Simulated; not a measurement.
# In3Cu: a listed cell, distorted in several ways

Aim: see how energy, forces, stress and gap of In3Cu answer to further strains and shifts, distortions that keep the symmetry, other functionals. Nothing is relaxed unless a step says so.

Computed with an electronic-structure code (DFT PBEsol, scalar-relativistic, plane waves, PAW, unless a step's input says otherwise).

## (1) The starting structure

The structure is cubic, space group Pm-3m (No. 221). Conventional cell: a = 4.483 Å, b = 4.483 Å, c = 4.483 Å, α = 90.00°, β = 90.00°, γ = 90.00°. In (site symmetry 4/mmm) has 8 In at 3.17 Å and 4 Cu at 3.17 Å as nearest neighbours. Cu (site symmetry m-3m) is surrounded by 12 In at 3.17 Å.

As a file:

```xyz
4
Lattice="4.4828 0.0000 0.0000 0.0000 4.4828 0.0000 0.0000 0.0000 4.4828" Properties=species:S:1:pos:R:3 pbc="T T T"
In    0.0000    2.2414    2.2414
In    2.2414    0.0000    2.2414
In    2.2414    2.2414    0.0000
Cu    0.0000    0.0000    0.0000
```

The structure comes from the Materials Project (structure only).

## (2) A change within a subgroup

The change: strain xx, yy, zz, yz, xz, xy = -2.8, -2.8, -4.3, +0.0, +0.0, +0.0 %; atoms moved by 0.06 Å root mean square, at most 0.08 Å.

input.yaml

```yaml
crystal:
  lattice:
    - [4.3569357303, 0.0, 0.0]
    - [0.0, 4.3569357303, 0.0]
    - [0.0, 0.0, 4.2896942253]
  atoms:
    - { symbol: In, position: [0.0, 0.5, 0.5189286692] }
    - { symbol: In, position: [0.5, 0.0, 0.4810713308] }
    - { symbol: In, position: [0.5, 0.5, 0.0] }
    - { symbol: Cu, position: [0.0, 0.0, 0.0] }
basis:
  ecutwfc: 420
kpoints:
  mp_grid: { grid: [8, 8, 8] }
hamiltonian:
  xc: pbesol
scf:
  occupations: { method: gaussian, width: 0.1 }
output:
  forces: true
  stress: true
  eigenvalues: true
```

Launch:

```sh
> dft run input.yaml --threads 1 --pin off --max-ram 1331MiB --backend cpu --events-out ev --progress --plain --runs-dir out
```

Log (excerpt; [...] marks lines left out):

```text
Warning: RAYON_NUM_THREADS=1 ignored (pool sized by the plan → 1); use --threads N
[...]
Pseudopotentials: kind: paw
Pseudopotential: In, paw, valence charge 13, recommended cutoff 420 eV (normal), In.paw
Pseudopotential: Cu, paw, valence charge 19, recommended cutoff 420 eV (normal), Cu.paw
Functional definition: PBEsol
[...]
Crystal: 4 atoms, lattice volume = 81.431 Å³
Basis set: ecut = 420 eV, 1575 PW (Γ), exchange–correlation on 60×60×60 points (8 copies of the dense FFT grid, shifted against one another)
Bands: 35, of which v1, the nominal top of the filled ones, is band 29 counted from 1 (28 counted from 0)
Symmetry: 8 space group operations
Space group: P-4m2 (ITA 115), of the structure as read, at distance tolerance 4.3e-5 Å
k-points: 75 of 512 (time reversal used)
[...]
SCF iter   1: F=—  HF=-23164.244247 eV  |F-HF|=—  |Δ(HF+E_count)|=         —  Δρ=7.42e-3  dr2=2.84e-2  ethr=1.77e-3  ⟨swp⟩=6.8  Hψ=10940  notcnv=0  defer=1
[...]
SCF iter   7: F=-23164.236611 eV  HF=-23164.236611 eV  |F-HF|=3.70e-8  |Δ(HF+E_count)|=   3.82e-8  Δρ=8.45e-6  dr2=5.69e-8  ethr=1.72e-10  ⟨swp⟩=8.4  Hψ=10867  notcnv=0
[...]
SCF converged after 7 iterations
Free energy (F): -23164.236611 eV
[...]
E sigma→0 (E₀):  -23164.231332 eV
Entropy (-TS):   -0.010558 eV (-2.640 meV/atom)
Fermi energy:    12.591631 eV
[...]
--- Forces (eV/Å), atoms counted from 1 ---
  atom   1  In     0.00000000     0.00000000    -0.14054509
  atom   2  In     0.00000000     0.00000000     0.14054509
  atom   3  In     0.00000000     0.00000000     0.00000000
  atom   4  Cu     0.00000000    -0.00000000     0.00000000
[...]
--- Stress (GPa, compression-positive) ---
        2.624586       0.000000       0.000000
        0.000000       2.624586      -0.000000
        0.000000      -0.000000       2.315489
  P = ⅓ Tr σ = 2.5216 GPa (25.216 kbar)
--- Band table (eV; the first three rows and the last of 75) ---
[...]
```

Wall time 18 s (1 thread of an Arm CPU, shared host); peak memory 0.42 GiB.

## (3) Variant: hubbard.sites [{species: Cu, l: d, u_eff: 2.0}], hubbard.double_counting amf

Edit input.yaml of step 2 so:

```diff
@@ -16,2 +16,3 @@
   xc: pbesol
+  hubbard: { sites: [{ species: Cu, l: d, u_eff: 2.0 }], double_counting: amf }
 scf:
@@ -20,3 +21,3 @@
   forces: true
+  eigenvalues: true
   stress: true
-  eigenvalues: true
```

Launch:

```sh
> dft run input.yaml --threads 1 --pin off --max-ram 1331MiB --backend cpu --events-out ev --progress --plain --runs-dir out
```

Log (excerpt; [...] marks lines left out):

```text
Warning: RAYON_NUM_THREADS=1 ignored (pool sized by the plan → 1); use --threads N
In: projections on atomic orbitals take those of the free atom [Kr] 4d10 5s2 5p1, of charge +0.00 (hamiltonian.pseudopotentials.projection_atoms); the dataset's partial waves leave at most 3.8e-6 of an orbital's norm unspanned inside its sphere
Cu: projections on atomic orbitals take those of the free atom [Ne] 3s2 3p6 3d10 4s1, of charge +0.00 (hamiltonian.pseudopotentials.projection_atoms); the dataset's partial waves leave at most 2.0e-6 of an orbital's norm unspanned inside its sphere
[...]
Pseudopotentials: kind: paw
Pseudopotential: In, paw, valence charge 13, recommended cutoff 420 eV (normal), In.paw
Pseudopotential: Cu, paw, valence charge 19, recommended cutoff 420 eV (normal), Cu.paw
Functional definition: PBEsol
[...]
Crystal: 4 atoms, lattice volume = 81.431 Å³
[...]
SCF iter  11: F=-23164.236677 eV  HF=-23164.236677 eV  |F-HF|=1.44e-8  |Δ(HF+E_count)|=   1.23e-7  Δρ=4.72e-6  dr2=1.46e-8  ethr=1.72e-10  ⟨swp⟩=7.9  Hψ=10540  notcnv=0
[...]
SCF converged after 11 iterations
Free energy (F): -23164.236677 eV
[...]
E sigma→0 (E₀):  -23164.231396 eV
Entropy (-TS):   -0.010562 eV (-2.640 meV/atom)
Fermi energy:    12.591616 eV
[...]
DFT+U double counting: amf (around mean field; hamiltonian.hubbard.double_counting)
--- Forces (eV/Å), atoms counted from 1 ---
  atom   1  In     0.00000000     0.00000000    -0.14054092
  atom   2  In     0.00000000     0.00000000     0.14054092
  atom   3  In     0.00000000     0.00000000     0.00000000
  atom   4  Cu     0.00000000    -0.00000000     0.00000000
[...]
--- Stress (GPa, compression-positive) ---
        2.625535       0.000000       0.000000
        0.000000       2.625535      -0.000000
        0.000000      -0.000000       2.315066
  P = ⅓ Tr σ = 2.5220 GPa (25.220 kbar)
--- Band table (eV; the first three rows and the last of 75) ---
[...]
Occupation matrices written to <dir>
```

It took 29 s on 1 thread of an Arm CPU, shared host; peak memory 0.53 GiB.

```tsv
run	ending	energy change	pressure (GPa)	gap (eV)	force (eV/Å)	cycles	time
step 2	converged	0	2.5	0.00	0.14	7	18 s
variant	converged	0.0 meV/atom (U changed: no physical gain or loss)	2.5	0.00	0.14	11	29 s
```

Changing the Hubbard U leaves the energy as it was (0.0 meV/atom). Cost: 11 SCF cycles against 7, 29 s against 18 s.

## (4) A change within the space group

The change: strain xx, yy, zz, yz, xz, xy = +4.2, +4.2, +4.2, +0.0, +0.0, +0.0 %.

input.yaml

```yaml
crystal:
  lattice:
    - [4.6698776946, 0.0, 0.0]
    - [0.0, 4.6698776946, 0.0]
    - [0.0, 0.0, 4.6698776946]
  atoms:
    - { symbol: In, position: [0.0, 0.5, 0.5] }
    - { symbol: In, position: [0.5, 0.0, 0.5] }
    - { symbol: In, position: [0.5, 0.5, 0.0] }
    - { symbol: Cu, position: [0.0, 0.0, 0.0] }
basis:
  ecutwfc: 420
kpoints:
  mp_grid: { grid: [10, 10, 10] }
hamiltonian:
  xc: pbesol
scf:
  occupations: { method: gaussian, width: 0.1 }
output:
  forces: true
  stress: true
  eigenvalues: true
```

Launch:

```sh
> dft run input.yaml --threads 1 --pin off --max-ram 1331MiB --backend cpu --events-out ev --progress --plain --runs-dir out
```

Log (excerpt; [...] marks lines left out):

```text
Warning: RAYON_NUM_THREADS=1 ignored (pool sized by the plan → 1); use --threads N
[...]
Pseudopotentials: kind: paw
Pseudopotential: In, paw, valence charge 13, recommended cutoff 420 eV (normal), In.paw
Pseudopotential: Cu, paw, valence charge 19, recommended cutoff 420 eV (normal), Cu.paw
Functional definition: PBEsol
[...]
Crystal: 4 atoms, lattice volume = 101.840 Å³
Basis set: ecut = 420 eV, 1935 PW (Γ), exchange–correlation on 64×64×64 points (8 copies of the dense FFT grid, shifted against one another)
Bands: 35, of which v1, the nominal top of the filled ones, is band 29 counted from 1 (28 counted from 0)
Symmetry: 48 space group operations
Space group: Pm-3m (ITA 221), of the structure as read, at distance tolerance 4.7e-5 Å
k-points: 56 of 1000
[...]
SCF iter   1: F=—  HF=-23163.853070 eV  |F-HF|=—  |Δ(HF+E_count)|=         —  Δρ=8.76e-3  dr2=5.24e-2  ethr=1.77e-3  ⟨swp⟩=6.8  Hψ=7990  notcnv=0
[...]
SCF iter   7: F=-23163.842648 eV  HF=-23163.842648 eV  |F-HF|=9.95e-9  |Δ(HF+E_count)|=   1.61e-7  Δρ=6.05e-6  dr2=3.37e-8  ethr=1.72e-10  ⟨swp⟩=8.1  Hψ=8384  notcnv=0
[...]
SCF converged after 7 iterations
Free energy (F): -23163.842648 eV
[...]
E sigma→0 (E₀):  -23163.839786 eV
Entropy (-TS):   -0.005724 eV (-1.431 meV/atom)
Fermi energy:    9.213351 eV
[...]
--- Forces (eV/Å), atoms counted from 1 ---
  atom   1  In     0.00000000     0.00000000     0.00000000
  atom   2  In     0.00000000    -0.00000000     0.00000000
  atom   3  In     0.00000000    -0.00000000    -0.00000000
  atom   4  Cu    -0.00000000     0.00000000    -0.00000000
[...]
--- Stress (GPa, compression-positive) ---
       -6.670809       0.000000       0.000000
        0.000000      -6.670809      -0.000000
        0.000000      -0.000000      -6.670809
  P = ⅓ Tr σ = -6.6708 GPa (-66.708 kbar)
--- Band table (eV; the first three rows and the last of 56) ---
[...]
```

Run time: 9 s. Hardware: 1 thread of an Arm CPU, shared host; peak memory 0.44 GiB.

[end of part 1 of 2]
